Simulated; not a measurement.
# In3Se: which structure is lowest, part 3 of 4

Aim: relax 2 candidate structures of In3Se by the same steps and rank them by energy.

DFT r2SCAN, scalar-relativistic, plane waves, PAW. Earlier steps stand in the parts before.

## 7. Coarse relaxation (candidate B)

input.yaml

```yaml
crystal:
  lattice:
    - [4.9893721992, 0.0, 0.0]
    - [-2.4946860996, 4.3209230735, 0.0]
    - [0.0, 0.0, 5.2657646038]
  atoms:
    - { symbol: In, position: [0.0, 0.0, 0.5] }
    - { symbol: In, position: [0.3333333333, 0.6666666667, 0.0] }
    - { symbol: In, position: [0.6666666667, 0.3333333333, 0.0] }
    - { symbol: Se, position: [0.0, 0.0, 0.0] }
basis:
  ecutwfc: 500
kpoints:
  mp_grid: { grid: [6, 6, 4] }
hamiltonian:
  xc: r2scan
scf:
  occupations: { method: gaussian, width: 0.1 }
  lower_state_search: "off"
output:
  forces: true
  stress: true
  eigenvalues: true
relax:
  adjacent_minimum: "off"
  f_tol: 0.04
  max_steps: 70
  cell: { stress_tol: 0.4 }
```

On the command line:

```
dft run input.yaml --threads 1 --pin off --max-ram 3072MiB --backend cpu --events-out ev --progress --plain --runs-dir out
```

Log:

```text
Warning: RAYON_NUM_THREADS=1 ignored (pool sized by the plan → 1); use --threads N
[... 10 set-up lines as earlier in the session ...]
Crystal: 4 atoms, lattice volume = 113.523 Å³
Basis set: ecut = 500 eV, 2869 PW (Γ), exchange–correlation on 160×160×160 points (64 copies of the dense FFT grid, shifted against one another)
Bands: 33, of which v1, the nominal top of the filled ones, is band 28 counted from 1 (27 counted from 0)
Symmetry: 24 space group operations
Space group: P6/mmm (ITA 191), of the structure as read, at distance tolerance 4.8e-5 Å
k-points: 21 of 144
[... 10 set-up lines as earlier in the session ...]
SCF iter   1: F=-22311.732996 eV  HF=-22311.718640 eV  |F-HF|=1.44e-2  |Δ(HF+E_count)|=         —  Δρ=5.77e-3  dr2=3.88e-2  dr2_τ=8.67e-3  ethr=1.77e-3  ⟨swp⟩=6.6  Hψ=3190  notcnv=0
preconditioner: auto → Kerker (q_TF=auto, 2.418 Å⁻¹)  [metal: Δε(μ)=0.055 eV  Ē_g=14.839 eV  σ=0.100 eV  W_gap=0.30  n_scr=22 (ndim 8)  ℏωp=23.4 eV  f_vac=0.017  D(μ)=0.62/eV (n_scr^D=0)]
SCF iter   2: F=-22311.753871 eV  HF=-22311.758513 eV  |F-HF|=4.64e-3  |Δ(HF+E_count)|=   3.99e-2  Δρ=2.83e-3  dr2=1.22e-2  dr2_τ=1.69e-4  ethr=7.06e-5  ⟨swp⟩=2.0  Hψ=1620  notcnv=0  defer=18
preconditioner: auto → Resta (q_TF=auto, 2.418 Å⁻¹)  ε∞=3.5  [insulator: Δε(μ)=0.123 eV  Ē_g=14.762 eV  σ=0.100 eV  W_gap=0.60  n_scr=22 (ndim 8)  ℏωp=23.4 eV  f_vac=0.017  D(μ)=0.55/eV (n_scr^D=0)  ε∞_Penn≈3.5]
SCF iter   3: F=-22311.758272 eV  HF=-22311.758140 eV  |F-HF|=1.33e-4  |Δ(HF+E_count)|=   3.73e-4  Δρ=7.82e-4  dr2=1.05e-3  dr2_τ=4.04e-5  ethr=2.22e-5  ⟨swp⟩=2.1  Hψ=1215  notcnv=0  defer=18
SCF iter   4: F=-22311.758533 eV  HF=-22311.758485 eV  |F-HF|=4.81e-5  |Δ(HF+E_count)|=   3.45e-4  Δρ=2.83e-4  dr2=1.29e-4  dr2_τ=1.84e-6  ethr=1.90e-6  ⟨swp⟩=2.0  Hψ=894  notcnv=0  defer=18
SCF iter   5: F=-22311.758562 eV  HF=-22311.758560 eV  |F-HF|=1.85e-6  |Δ(HF+E_count)|=   7.56e-5  Δρ=5.03e-5  dr2=3.27e-6  dr2_τ=1.02e-7  ethr=2.35e-7  ⟨swp⟩=2.8  Hψ=1247  notcnv=0  defer=18
SCF iter   6: F=-22311.758561 eV  HF=-22311.758563 eV  |F-HF|=1.97e-6  |Δ(HF+E_count)|=   3.12e-6  Δρ=2.14e-5  dr2=9.17e-7  dr2_τ=5.65e-8  ethr=5.94e-9  ⟨swp⟩=2.0  Hψ=1256  notcnv=0  defer=18
SCF iter   7: F=-22311.758563 eV  HF=-22311.758562 eV  |F-HF|=8.73e-8  |Δ(HF+E_count)|=   7.78e-7  Δρ=7.71e-6  dr2=5.98e-8  dr2_τ=1.33e-9  ethr=1.82e-10  ⟨swp⟩=7.0  Hψ=3659  notcnv=0
SCF 1 converged in 7 iterations: F = -22311.758563 eV  dr2 = 5.98e-8
relax step   1: F+E_penalty+E_count = -22311.75856251 eV  Δ(F+E_penalty+E_count) = +0.000e0 eV  max|allowed force component| = 1.480e-16 eV/Å  Δτ_max = 0.0000 Å  P = +11.391 GPa  Ω = 113.523 Å³  (7 SCF iters, dr2 threshold 1.00e-7 eV, accepted)
Crystal: 4 atoms, lattice volume = 127.657 Å³
Basis set: ecut = 500 eV, 3247 PW (Γ), exchange–correlation on 160×160×160 points (64 copies of the dense FFT grid, shifted against one another)
[... 2 set-up lines as earlier in the session ...]
iter 1 solved again at ethr=1.97e-4 eV; its pass at ethr=3.10e-3 eV (dr2=1.08e-1 eV) is discarded
SCF iter   1: F=-22312.379724 eV  HF=-22311.851303 eV  |F-HF|=5.28e-1  |Δ(HF+E_count)|=         —  Δρ=6.28e-3  dr2=1.07e-1  dr2_τ=2.16e-1  ethr=1.97e-4  ⟨swp⟩=2.0  Hψ=4309  notcnv=0
preconditioner: auto → LDOS  [metal: Δε(μ)=0.056 eV  Ē_g=14.382 eV  σ=0.100 eV  W_gap=0.30  n_scr=22 (ndim 8)  ℏωp=22.0 eV  f_vac=0.047  D(μ)=1.63/eV (n_scr^D=8)  β→1.0]
SCF iter   2: F=-22312.466048 eV  HF=-22312.496157 eV  |F-HF|=3.01e-2  |Δ(HF+E_count)|=   6.45e-1  Δρ=4.48e-3  dr2=3.98e-2  dr2_τ=2.86e-3  ethr=1.95e-4  ⟨swp⟩=3.0  Hψ=1464  notcnv=0
SCF iter   3: F=-22312.484675 eV  HF=-22312.486812 eV  |F-HF|=2.14e-3  |Δ(HF+E_count)|=   9.35e-3  Δρ=1.31e-3  dr2=3.79e-3  dr2_τ=5.76e-5  ethr=7.24e-5  ⟨swp⟩=2.0  Hψ=1516  notcnv=0  defer=7
SCF iter   4: F=-22312.485766 eV  HF=-22312.486414 eV  |F-HF|=6.47e-4  |Δ(HF+E_count)|=   3.98e-4  Δρ=6.95e-4  dr2=9.86e-4  dr2_τ=1.52e-5  ethr=6.90e-6  ⟨swp⟩=2.0  Hψ=1324  notcnv=0  defer=7
SCF iter   5: F=-22312.486252 eV  HF=-22312.486264 eV  |F-HF|=1.17e-5  |Δ(HF+E_count)|=   1.49e-4  Δρ=9.25e-5  dr2=2.00e-5  dr2_τ=6.63e-7  ethr=1.79e-6  ⟨swp⟩=3.0  Hψ=1407  notcnv=0  defer=7
SCF iter   6: F=-22312.486264 eV  HF=-22312.486267 eV  |F-HF|=2.73e-6  |Δ(HF+E_count)|=   2.43e-6  Δρ=4.54e-5  dr2=4.16e-6  dr2_τ=3.81e-8  ethr=3.63e-8  ⟨swp⟩=2.3  Hψ=910  notcnv=0  defer=7
SCF iter   7: F=-22312.486266 eV  HF=-22312.486266 eV  |F-HF|=3.71e-7  |Δ(HF+E_count)|=   4.41e-7  Δρ=1.51e-5  dr2=5.20e-7  dr2_τ=5.34e-9  ethr=7.57e-9  ⟨swp⟩=2.0  Hψ=1103  notcnv=0  defer=7
SCF iter   8: F=-22312.486266 eV  HF=-22312.486266 eV  |F-HF|=2.67e-8  |Δ(HF+E_count)|=   7.98e-8  Δρ=4.22e-6  dr2=3.95e-8  dr2_τ=6.50e-10  ethr=7.27e-10  ⟨swp⟩=7.7  Hψ=2931  notcnv=0
SCF 2 converged in 8 iterations: F = -22312.486266 eV  dr2 = 3.95e-8
relax step   2: F+E_penalty+E_count = -22312.48626598 eV  Δ(F+E_penalty+E_count) = -7.277e-1 eV  max|allowed force component| = 2.868e-16 eV/Å  Δτ_max = 0.0000 Å  P = +4.502 GPa  Ω = 127.657 Å³  energy of the carried Pulay correction = -1.400e-3 eV  (8 SCF iters, dr2 threshold 4.00e-7 eV, accepted)
Crystal: 4 atoms, lattice volume = 138.831 Å³
Basis set: ecut = 500 eV, 3487 PW (Γ), exchange–correlation on 160×160×160 points (64 copies of the dense FFT grid, shifted against one another)
iter 1 solved again at ethr=2.11e-4 eV; its pass at ethr=3.10e-3 eV (dr2=1.16e-1 eV) is discarded
SCF iter   1: F=-22312.621321 eV  HF=-22312.387615 eV  |F-HF|=2.34e-1  |Δ(HF+E_count)|=         —  Δρ=5.85e-3  dr2=1.15e-1  dr2_τ=1.04e-1  ethr=2.11e-4  ⟨swp⟩=1.0  Hψ=4339  notcnv=0
preconditioner: auto → Kerker (q_TF=auto, 2.338 Å⁻¹)  [metal: Δε(μ)=0.098 eV  Ē_g=14.158 eV  σ=0.100 eV  W_gap=0.46  n_scr=28 (ndim 8)  ℏωp=21.1 eV  f_vac=0.071  D(μ)=0.87/eV (n_scr^D=0)]
SCF iter   2: F=-22312.712562 eV  HF=-22312.717109 eV  |F-HF|=4.55e-3  |Δ(HF+E_count)|=   3.29e-1  Δρ=1.54e-3  dr2=6.74e-3  dr2_τ=8.88e-4  ethr=2.10e-4  ⟨swp⟩=3.1  Hψ=1387  notcnv=0
preconditioner: auto → Resta (q_TF=auto, 2.338 Å⁻¹)  ε∞=3.2  [insulator: Δε(μ)=0.113 eV  Ē_g=14.113 eV  σ=0.100 eV  W_gap=0.53  n_scr=28 (ndim 8)  ℏωp=21.1 eV  f_vac=0.070  D(μ)=0.99/eV (n_scr^D=0)  ε∞_Penn≈3.2]
SCF iter   3: F=-22312.715308 eV  HF=-22312.715954 eV  |F-HF|=6.47e-4  |Δ(HF+E_count)|=   1.15e-3  Δρ=8.01e-4  dr2=1.79e-3  dr2_τ=2.11e-5  ethr=1.23e-5  ⟨swp⟩=2.0  Hψ=1474  notcnv=0
SCF iter   4: F=-22312.716027 eV  HF=-22312.715960 eV  |F-HF|=6.74e-5  |Δ(HF+E_count)|=   5.45e-6  Δρ=3.29e-4  dr2=2.15e-4  dr2_τ=2.02e-6  ethr=3.25e-6  ⟨swp⟩=2.0  Hψ=893  notcnv=0
SCF iter   5: F=-22312.716065 eV  HF=-22312.716056 eV  |F-HF|=9.07e-6  |Δ(HF+E_count)|=   9.67e-5  Δρ=1.14e-4  dr2=2.90e-5  dr2_τ=4.54e-7  ethr=3.91e-7  ⟨swp⟩=2.0  Hψ=1259  notcnv=0
SCF iter   6: F=-22312.716070 eV  HF=-22312.716071 eV  |F-HF|=3.36e-7  |Δ(HF+E_count)|=   1.45e-5  Δρ=3.45e-5  dr2=3.57e-6  dr2_τ=4.70e-8  ethr=5.28e-8  ⟨swp⟩=3.0  Hψ=1282  notcnv=0
SCF iter   7: F=-22312.716072 eV  HF=-22312.716072 eV  |F-HF|=1.26e-8  |Δ(HF+E_count)|=   1.04e-6  Δρ=1.19e-5  dr2=2.31e-7  dr2_τ=3.07e-9  ethr=7.27e-10  ⟨swp⟩=6.3  Hψ=3514  notcnv=0
SCF 3 converged in 7 iterations: F = -22312.716072 eV  dr2 = 2.31e-7
relax step   3: F+E_penalty+E_count = -22312.71607185 eV  Δ(F+E_penalty+E_count) = -2.298e-1 eV  max|allowed force component| = 3.701e-17 eV/Å  Δτ_max = 0.0000 Å  P = +1.776 GPa  Ω = 138.831 Å³  energy of the carried Pulay correction = -2.396e-3 eV  (7 SCF iters, dr2 threshold 4.00e-7 eV, accepted)
Crystal: 4 atoms, lattice volume = 151.278 Å³
Basis set: ecut = 500 eV, 3865 PW (Γ), exchange–correlation on 160×160×160 points (64 copies of the dense FFT grid, shifted against one another)
iter 1 solved again at ethr=1.99e-4 eV; its pass at ethr=3.10e-3 eV (dr2=1.09e-1 eV) is discarded
SCF iter   1: F=-22312.680641 eV  HF=-22312.390053 eV  |F-HF|=2.91e-1  |Δ(HF+E_count)|=         —  Δρ=5.26e-3  dr2=1.09e-1  dr2_τ=1.31e-1  ethr=1.99e-4  ⟨swp⟩=2.0  Hψ=4757  notcnv=0
preconditioner: auto → LDOS  [metal: Δε(μ)=0.081 eV  Ē_g=13.968 eV  σ=0.100 eV  W_gap=0.39  n_scr=28 (ndim 8)  ℏωp=20.3 eV  f_vac=0.093  D(μ)=1.75/eV (n_scr^D=8)  β→1.0]
SCF iter   2: F=-22312.682034 eV  HF=-22312.815342 eV  |F-HF|=1.33e-1  |Δ(HF+E_count)|=   4.25e-1  Δρ=6.93e-3  dr2=1.56e-1  dr2_τ=4.55e-3  ethr=1.98e-4  ⟨swp⟩=3.5  Hψ=1604  notcnv=0
SCF iter   3: F=-22312.765595 eV  HF=-22312.775419 eV  |F-HF|=9.82e-3  |Δ(HF+E_count)|=   3.99e-2  Δρ=2.33e-3  dr2=1.50e-2  dr2_τ=5.15e-5  ethr=1.98e-4  ⟨swp⟩=2.6  Hψ=1541  notcnv=0  defer=9
SCF iter   4: F=-22312.771819 eV  HF=-22312.772417 eV  |F-HF|=5.98e-4  |Δ(HF+E_count)|=   3.00e-3  Δρ=4.53e-4  dr2=6.18e-4  dr2_τ=1.20e-5  ethr=2.74e-5  ⟨swp⟩=2.0  Hψ=943  notcnv=0  defer=9
SCF iter   5: F=-22312.772306 eV  HF=-22312.772290 eV  |F-HF|=1.60e-5  |Δ(HF+E_count)|=   1.27e-4  Δρ=1.33e-4  dr2=4.42e-5  dr2_τ=6.82e-7  ethr=1.12e-6  ⟨swp⟩=2.0  Hψ=1342  notcnv=0  defer=9
SCF iter   6: F=-22312.772316 eV  HF=-22312.772316 eV  |F-HF|=7.90e-7  |Δ(HF+E_count)|=   2.61e-5  Δρ=3.88e-5  dr2=4.31e-6  dr2_τ=5.55e-8  ethr=8.04e-8  ⟨swp⟩=2.0  Hψ=1258  notcnv=0  defer=9
SCF iter   7: F=-22312.772318 eV  HF=-22312.772318 eV  |F-HF|=1.99e-7  |Δ(HF+E_count)|=   2.09e-6  Δρ=1.86e-5  dr2=4.91e-7  dr2_τ=6.38e-9  ethr=7.83e-9  ⟨swp⟩=2.0  Hψ=1161  notcnv=0  defer=9
SCF iter   8: F=-22312.772319 eV  HF=-22312.772318 eV  |F-HF|=7.31e-9  |Δ(HF+E_count)|=   1.84e-8  Δρ=3.54e-6  dr2=1.86e-8  dr2_τ=5.77e-10  ethr=7.27e-10  ⟨swp⟩=9.6  Hψ=3733  notcnv=0
SCF 4 converged in 8 iterations: F = -22312.772319 eV  dr2 = 1.86e-8
relax step   4: F+E_penalty+E_count = -22312.77231851 eV  Δ(F+E_penalty+E_count) = -5.625e-2 eV  max|allowed force component| = 1.480e-16 eV/Å  Δτ_max = 0.0000 Å  P = -0.251 GPa  Ω = 151.278 Å³  energy of the carried Pulay correction = -3.433e-3 eV  (8 SCF iters, dr2 threshold 4.00e-7 eV, accepted)
Crystal: 4 atoms, lattice volume = 149.192 Å³
Basis set: ecut = 500 eV, 3807 PW (Γ), exchange–correlation on 160×160×160 points (64 copies of the dense FFT grid, shifted against one another)
iter 1 solved again at ethr=9.17e-6 eV; its pass at ethr=3.10e-3 eV (dr2=5.04e-3 eV) is discarded
SCF iter   1: F=-22312.778570 eV  HF=-22312.763517 eV  |F-HF|=1.51e-2  |Δ(HF+E_count)|=         —  Δρ=1.12e-3  dr2=5.06e-3  dr2_τ=5.81e-3  ethr=9.17e-6  ⟨swp⟩=2.0  Hψ=4167  notcnv=0
preconditioner: auto → LDOS  [metal: Δε(μ)=0.008 eV  Ē_g=13.963 eV  σ=0.100 eV  W_gap=0.04  n_scr=28 (ndim 8)  ℏωp=20.4 eV  f_vac=0.091  D(μ)=1.48/eV (n_scr^D=8)  β→1.0]
SCF iter   2: F=-22312.780886 eV  HF=-22312.783827 eV  |F-HF|=2.94e-3  |Δ(HF+E_count)|=   2.03e-2  Δρ=1.10e-3  dr2=3.79e-3  dr2_τ=1.30e-4  ethr=9.17e-6  ⟨swp⟩=2.4  Hψ=1346  notcnv=0
SCF iter   3: F=-22312.782900 eV  HF=-22312.782890 eV  |F-HF|=9.70e-6  |Δ(HF+E_count)|=   9.37e-4  Δρ=2.05e-4  dr2=7.03e-5  dr2_τ=1.53e-6  ethr=6.90e-6  ⟨swp⟩=2.0  Hψ=1273  notcnv=0
SCF iter   4: F=-22312.782904 eV  HF=-22312.782907 eV  |F-HF|=2.32e-6  |Δ(HF+E_count)|=   1.66e-5  Δρ=1.00e-4  dr2=2.45e-5  dr2_τ=4.21e-7  ethr=1.28e-7  ⟨swp⟩=2.0  Hψ=1276  notcnv=0
SCF iter   5: F=-22312.782913 eV  HF=-22312.782912 eV  |F-HF|=2.03e-7  |Δ(HF+E_count)|=   5.79e-6  Δρ=2.19e-5  dr2=8.58e-7  dr2_τ=1.30e-8  ethr=4.46e-8  ⟨swp⟩=2.0  Hψ=1276  notcnv=0
SCF iter   6: F=-22312.782913 eV  HF=-22312.782913 eV  |F-HF|=6.80e-8  |Δ(HF+E_count)|=   6.86e-7  Δρ=5.24e-6  dr2=4.00e-8  dr2_τ=1.08e-9  ethr=7.27e-10  ⟨swp⟩=7.4  Hψ=3757  notcnv=0
SCF 5 converged in 6 iterations: F = -22312.782913 eV  dr2 = 4.00e-8
relax step   5: F+E_penalty+E_count = -22312.78291325 eV  Δ(F+E_penalty+E_count) = -1.059e-2 eV  max|allowed force component| = 7.401e-17 eV/Å  Δτ_max = 0.0000 Å  P = -0.062 GPa  Ω = 149.192 Å³  energy of the carried Pulay correction = -3.259e-3 eV  (6 SCF iters, dr2 threshold 4.00e-7 eV, accepted)
Basis set: ecut = 500 eV, 3807 PW (Γ), exchange–correlation on 180×180×180 points (64 copies of the dense FFT grid, shifted against one another)
[... 1 set-up line as earlier in the session ...]
iter 1 solved again at ethr=1.67e-7 eV; its pass at ethr=3.10e-3 eV (dr2=9.20e-5 eV) is discarded
SCF iter   1: F=-22312.790880 eV  HF=-22312.785695 eV  |F-HF|=5.19e-3  |Δ(HF+E_count)|=         —  Δρ=7.28e-4  dr2=5.54e-5  dr2_τ=1.45e-4  ethr=1.67e-7  ⟨swp⟩=3.4  Hψ=4907  notcnv=0
preconditioner: auto → LDOS  [metal: Δε(μ)=0.052 eV  Ē_g=13.965 eV  σ=0.100 eV  W_gap=0.29  n_scr=28 (ndim 8)  ℏωp=20.4 eV  f_vac=0.091  D(μ)=1.39/eV (n_scr^D=8)  β→1.0]
SCF iter   2: F=-22312.790910 eV  HF=-22312.790930 eV  |F-HF|=1.94e-5  |Δ(HF+E_count)|=   5.23e-3  Δρ=1.27e-4  dr2=1.91e-5  dr2_τ=2.43e-7  ethr=1.01e-7  ⟨swp⟩=2.0  Hψ=1257  notcnv=0
SCF iter   3: F=-22312.790930 eV  HF=-22312.790929 eV  |F-HF|=1.25e-6  |Δ(HF+E_count)|=   9.08e-7  Δρ=4.52e-5  dr2=2.21e-6  dr2_τ=1.82e-7  ethr=3.47e-8  ⟨swp⟩=2.0  Hψ=1254  notcnv=0
SCF iter   4: F=-22312.790947 eV  HF=-22312.790947 eV  |F-HF|=9.91e-8  |Δ(HF+E_count)|=   1.81e-5  Δρ=8.97e-6  dr2=7.40e-8  dr2_τ=6.82e-9  ethr=4.02e-9  ⟨swp⟩=2.0  Hψ=1170  notcnv=0
SCF iter   5: F=-22312.790947 eV  HF=-22312.790947 eV  |F-HF|=7.67e-9  |Δ(HF+E_count)|=   1.40e-7  Δρ=2.04e-6  dr2=1.27e-8  dr2_τ=5.13e-10  ethr=1.35e-10  ⟨swp⟩=2.0  Hψ=1275  notcnv=0
SCF iter   6: F=-22312.790947 eV  HF=-22312.790947 eV  |F-HF|=1.02e-10  |Δ(HF+E_count)|=  7.82e-10  Δρ=4.38e-7  dr2=5.69e-10  dr2_τ=1.21e-11  ethr=4.65e-12  ⟨swp⟩=5.0  Hψ=2506  notcnv=0
SCF 6 converged in 6 iterations: F = -22312.790947 eV  dr2 = 5.69e-10
relax step   6: F+E_penalty+E_count = -22312.79094706 eV  Δ(F+E_penalty+E_count) = -8.034e-3 eV  max|allowed force component| = 7.401e-17 eV/Å  Δτ_max = 0.0000 Å  P = -0.039 GPa  Ω = 149.192 Å³  stress off target by 1.01e-1 GPa  SCF on the basis re-selected at this cell (its energy is not comparable with the rows above)  (6 SCF iters)
basis re-selected at this cell: Δ(F+E_penalty+E_count) = -8.034e-3 eV, ΔP = +0.023 GPa vs the last step (what re-selecting the basis moved, of the pressure what is left beyond the Pulay correction that the steps carried, after the strain that the cell walked since its last selection, with what the two solves' SCF thresholds leave and, on support functions, any second-order correction that the steps lacked; it is no measure of the basis error at this ecutwfc). The dense FFT grid was sized anew with the basis: this SCF ran on 45×45×45 points, the steps before it on 40×40×40, so part of this shift can come from that change (see relax.cell in the input reference). This SCF's stress stands 1.01e-1 GPa from its target on what of the cell is left free (relax.cell.stress_tol is 4.00e-1 GPa) and its largest allowed force component is 7.40e-17 eV/Å (relax.f_tol is 4.00e-2 eV/Å): within both
SCF converged after 6 iterations
Free energy (F): -22312.790947 eV
Harris-Foulkes:  -22312.790947 eV  (|F-HF|=1.02e-10)
Internal energy: -22312.783976 eV  (E = F + TS)
E sigma→0 (E₀):  -22312.787462 eV
Entropy (-TS):   -0.006971 eV (-1.743 meV/atom)
Fermi energy:    5.696523 eV
--- Per-component energies (eV) ---
  E_band       = -703.775119
  E_kinetic    = 835.956503
  E_local      = -7479.352873  (includes V_loc(G=0)·N_el)
  E_nonlocal   = 503.749309
  E_hartree    = 3270.905607
  E_xc         = -701.715143
  E_vxc        = -426.510567  (∫ρ·V_xc dr)
  E_paw        = -14463.307841  (= ΣΔE_a)
  E_vpaw       = -707.690096  (= ΣTr[D̂ρ^β])
  E_aug_tail   = -0.000182  (compensation charges beyond the density's cutoff)
  E_vtau       = 28.261960  (kinetic-family band-sum trace: ∫τ·v_τ [+ j·A + Jᵃ·Aᵃ] dr)
  E_ewald      = -4280.151223
  E_core_change = 1.131867  (= ΣΔE_core)
  E_smearing   = -0.006971  (= −TS)
  E_closure    = 0.000000  (closes the sum)
  Σ components = -22312.790947   (vs F -22312.790947, Δ=0.00e0)
--- Forces (eV/Å), atoms counted from 1 ---
  atom   1  In    -0.00000000    -0.00000000     0.00000000
  atom   2  In     0.00000000    -0.00000000     0.00000000
  atom   3  In     0.00000000     0.00000000     0.00000000
  atom   4  Se     0.00000000     0.00000000     0.00000000
  max |Σ_I F_I| component: 1.85e-17 eV/Å
--- Stress (GPa, compression-positive) ---
       -0.100994       0.000000       0.000000
       -0.000000      -0.100994       0.000000
        0.000000       0.000000       0.085474
  P = ⅓ Tr σ = -0.0388 GPa (-0.388 kbar)
--- Band table (eV; the first three rows and the last of 21) ---
  k-point 0: bands = ["-43.0622", "-43.0335", "-43.0335", "-42.9664", "-42.9664", "-9.9020", "-9.6209", "-9.6209", "-9.5961", "-9.5770", "-9.5770", "-9.5538", "-9.5538", "-9.5165", "-9.5165", "-9.5139", "-9.5139", "-9.4588", "-9.4588", "-9.4438", "-7.7064", "-0.3055", "1.1975", "1.9410", "2.2920", "2.2920", "3.9311", "5.5264", "5.5264", "6.9010", "8.7219", "8.7219", "10.1458"]
  k-point 1: bands = ["-43.0621", "-43.0335", "-43.0335", "-42.9664", "-42.9664", "-9.7963", "-9.6208", "-9.6208", "-9.5940", "-9.5859", "-9.5859", "-9.5452", "-9.5452", "-9.5355", "-9.5355", "-9.4930", "-9.4930", "-9.4629", "-9.4629", "-9.4428", "-7.8340", "-0.4449", "0.0218", "2.4037", "2.4037", "4.0072", "4.2133", "5.5960", "5.5960", "6.3736", "7.9820", "7.9820", "9.4497"]
  k-point 2: bands = ["-43.0620", "-43.0335", "-43.0335", "-42.9664", "-42.9664", "-9.6766", "-9.6208", "-9.6208", "-9.5920", "-9.5920", "-9.5887", "-9.5441", "-9.5441", "-9.5393", "-9.5393", "-9.4766", "-9.4766", "-9.4731", "-9.4731", "-9.4418", "-7.9805", "-0.8338", "-0.1206", "2.5265", "2.5265", "4.0899", "5.6357", "5.6704", "5.6704", "7.1306", "7.4234", "7.4234", "8.9276"]
  k-point 20: bands = ["-43.0620", "-43.0335", "-43.0335", "-42.9664", "-42.9664", "-9.7893", "-9.6391", "-9.6391", "-9.6063", "-9.5755", "-9.5548", "-9.5548", "-9.5264", "-9.5264", "-9.5036", "-9.5036", "-9.4627", "-9.4554", "-9.4554", "-9.3822", "-7.8629", "-0.5203", "-0.2597", "-0.2597", "4.5852", "4.5852", "4.9307", "4.9307", "5.7223", "6.8043", "9.4180", "9.6969", "9.6969"]
--- Relaxed structure (5 steps of the walk, 5 accepted, 1 SCFs on fresh bases) ---
  F+E_penalty+E_count = -22312.79094706 eV   max|allowed force component| = 7.401e-17 eV/Å   (the final SCF, on the basis selected at the relaxed cell)
  cell:  # Å, volume = 149.1922 Å³
    - [5.600180882499653, 0.0, 0.0]
    - [-2.8000904412498264, 4.849898910032655, 0.0]
    - [0.0, 0.0, 5.493022235335028]
  atoms:
    - { symbol: In, position: [1.7515592271408756e-34, 8.171567752242257e-35, 0.49999999999999994] }
    - { symbol: In, position: [0.33333333333333326, 0.6666666666666666, 0.0] }
    - { symbol: In, position: [0.6666666666666666, 0.3333333333333333, 0.0] }
    - { symbol: Se, position: [-8.347938636302226e-35, -8.171567752242245e-35, 0.0] }
```

Wall time 98 s (1 thread of Arm Neoverse V1, shared host); peak memory 0.82 GiB.

The steps of the relaxation:

```
step  energy from step 1 (eV/cell)  largest force component (eV/Å)  pressure (GPa)  volume (Å³)
   1                        0.0000                          0.0000           11.39       113.52
   2                       -0.7277                          0.0000            4.50       127.66
   3                       -0.9575                          0.0000            1.78       138.83
   4                       -1.0138                          0.0000           -0.25       151.28
   5                       -1.0243                          0.0000           -0.06       149.19
   6                       -1.0324                          0.0000           -0.04       149.19
```

Step 1 is the start. Step 6 repeats the geometry before it on a plane-wave basis chosen anew for that cell, so its energy need not be comparable with the rows above.

|  | before | after | change |
| --- | --- | --- | --- |
| a (Å) | 4.989 | 5.600 | +12.2 % |
| b (Å) | 4.989 | 5.600 | +12.2 % |
| c (Å) | 5.266 | 5.493 | +4.3 % |
| volume (Å³/atom) | 28.38 | 37.30 | +31.4 % |
| shortest distance (Å) | 2.633 | 2.747 | +4.3 % |
| space group (0.01 Å) | P6/mmm | P6/mmm | same |

The run keeps the 24 symmetry operations of the start, so it could not have lowered the symmetry.

(Continued in part 4 of 4.)
